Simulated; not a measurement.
# EuAsO3 (Pm-3m): scan of the energy under strain from a Python script

What does a strain cost in EuAsO3 (Pm-3m)? Aim: a scan of the energy under strain, for EuAsO3 (Pm-3m), run from a script.

Program: an electronic-structure code, driven from Python. Level of theory: DFT LDA, plane waves, PAW. These are calculated values, not measurements.

**1. The structure**

The structure is cubic, space group Pm-3m (No. 221). The conventional cell has a = 3.998 Å, b = 3.998 Å, c = 3.998 Å, α = 90.00°, β = 90.00°, γ = 90.00°. Around Eu (site symmetry m-3m) lie 12 O at 2.83 Å. Around As (site symmetry m-3m) lie 6 O at 2.00 Å. Around O (site symmetry 4/mmm) lie 2 As at 2.00 Å and 4 Eu at 2.83 Å and 8 O at 2.83 Å.

The script holds or builds the structure itself.

**2. The script**

Contents of strain.py:

```python
# -*- coding: utf-8 -*-
"""A tetragonal strain scan of EuAsO3."""

import dft
import numpy as np
from tabulate import tabulate

vectors0 = np.array([
    [3.998452, 0.0, 0.0],
    [0.0, 3.998452, 0.0],
    [0.0, 0.0, 3.998452],
])
sites = [
    ("Eu", (0.0, 0.0, 0.0), 7),
    ("As", (0.5, 0.5, 0.5), 0.0),
    ("O", (0.5, 0.5, 0.0), 0.0),
    ("O", (0.5, 0.0, 0.5), 0.0),
    ("O", (0.0, 0.5, 0.5), 0.0),
]


def crystal_on(cell):
    crystal = dft.Crystal(lattice=dft.Lattice.of(cell))
    for symbol, position, moment in sites:
        crystal = crystal.atom(symbol, position, moment=moment or None)
    return crystal


def main():
    # clamped ions: the fractional positions stay as typed
    values = np.linspace(-0.01, 0.01, 5)
    energies = []
    for d in values:
        strain = np.diag([d, d, (1 + d) ** -2 - 1])
        cell = vectors0 @ (np.eye(3) + strain)
        model = crystal_on(cell).calculation()
        model = model.spin(dft.SpinTreatment.COLLINEAR)
        model = model.functional("lda").basis(31 * dft.Ry)
        model = model.occupations("gaussian", width=0.1)
        model = model.kpoints(9, 9, 9)
        summary = model.run(threads=1, pin="off").report
        energies.append(summary["free_energy_ev"] / len(sites))
        print(f"d = {d:+.4f}  F = {energies[-1]:.5f} eV/atom")
    energies = np.array(energies)

    print(tabulate(zip(values, 1000 * (energies - energies.min())), headers=["strain", "dE (meV/atom)"], floatfmt=".3f"))
    curvature = 2 * np.polyfit(values, energies, 3)[1]
    volume = abs(np.linalg.det(vectors0)) / len(sites)
    print(f"d2E/dd2 over the volume: {curvature / volume * 160.21766:.1f} GPa")


if __name__ == "__main__":
    main()
```

**3. The calls as engine input**

The engine receives this input (first run):

```yaml
crystal:
  lattice:
    - [3.95846748, 0.0, 0.0]
    - [0.0, 3.95846748, 0.0]
    - [0.0, 0.0, 4.079636771757984]
  atoms:
    - { symbol: Eu, position: [0.0, 0.0, 0.0], spin: 7.0 }
    - { symbol: As, position: [0.5, 0.5, 0.5] }
    - { symbol: O, position: [0.5, 0.5, 0.0] }
    - { symbol: O, position: [0.5, 0.0, 0.5] }
    - { symbol: O, position: [0.0, 0.5, 0.5] }
basis:
  ecutwfc: 421.77648681281397
kpoints:
  mp_grid:
    grid: [9, 9, 9]
hamiltonian:
  xc: lda
magnetization:
  spin_polarized: true
scf:
  occupations:
    method: gaussian
    width: 0.1
```

**4. Running it**

The run is started by

```sh
python strain.py
```

Standard output:

```text
d = -0.0100  F = -3001.44758 eV/atom
d = -0.0050  F = -3001.45023 eV/atom
d = +0.0000  F = -3001.45117 eV/atom
d = +0.0050  F = -3001.45023 eV/atom
d = +0.0100  F = -3001.44743 eV/atom
  strain    dE (meV/atom)
--------  ---------------
  -0.010            3.590
  -0.005            0.936
   0.000            0.000
   0.005            0.938
   0.010            3.738
d2E/dd2 over the volume: 915.2 GPa
```

It took 2.4 min on 1 thread of Arm Neoverse V2, shared host; peak memory 0.6 GiB.

**5. Inputs of later runs**

The engine's inputs for some of the other runs:

Run 2, against run 1:

```diff
@@ -3,3 +3,3 @@
-    - [3.95846748, 0.0, 0.0]
-    - [0.0, 3.95846748, 0.0]
-    - [0.0, 0.0, 4.079636771757984]
+    - [3.97845974, 0.0, 0.0]
+    - [0.0, 3.97845974, 0.0]
+    - [0.0, 0.0, 4.038738415696573]
```

Run 3, against run 1:

```diff
@@ -3,3 +3,3 @@
-    - [3.95846748, 0.0, 0.0]
-    - [0.0, 3.95846748, 0.0]
-    - [0.0, 0.0, 4.079636771757984]
+    - [3.998452, 0.0, 0.0]
+    - [0.0, 3.998452, 0.0]
+    - [0.0, 0.0, 3.998452]
```

Run 5, against run 1:

```diff
@@ -3,3 +3,3 @@
-    - [3.95846748, 0.0, 0.0]
-    - [0.0, 3.95846748, 0.0]
-    - [0.0, 0.0, 4.079636771757984]
+    - [4.03843652, 0.0, 0.0]
+    - [0.0, 4.03843652, 0.0]
+    - [0.0, 0.0, 3.9196666993432014]
```

**6. The runs side by side**

One row for each of the 5 runs:

```
run  strain  energy from run 3 (meV/atom)  moment (μB/cell)  SCF cycles  CPU time (s)
  1  -0.010                          3.59              6.70          14            31
  2  -0.005                          0.94              6.70          14            32
  3   0.000                          0.00              6.70          13            14
  4   0.005                          0.94              6.70          14            32
  5   0.010                          3.74              6.70          15            32
```

Energies are free energies F = E - TS of the smeared occupations. 

**7. Outcome**

```
                  quantity          value
curvature under the strain      915.2 GPa
             runs compared              5
           range of energy  3.74 meV/atom
      lowest point, strain          0.000
```

What this shows: Against the unstrained cell the energy per atom changes by +3.59 meV at one end of the scan and +3.74 meV at the other, and its second derivative over the volume is 915.2 GPa. Open f shells: without a Hubbard U, without spin-orbit coupling; the state reached hangs on the start and needn't be the lowest. Without U the f states sit at the Fermi level and can close a real gap. The curvature belongs to this strain pattern and to the cell's stress; it equals a single elastic constant only for simple patterns. In a metal a curvature from energy changes of a few meV or less hangs on mesh and smearing, in size and even in sign. This cell is a computed structure, which may not be the phase found in nature. The ions keep their fractional positions (clamped ions).
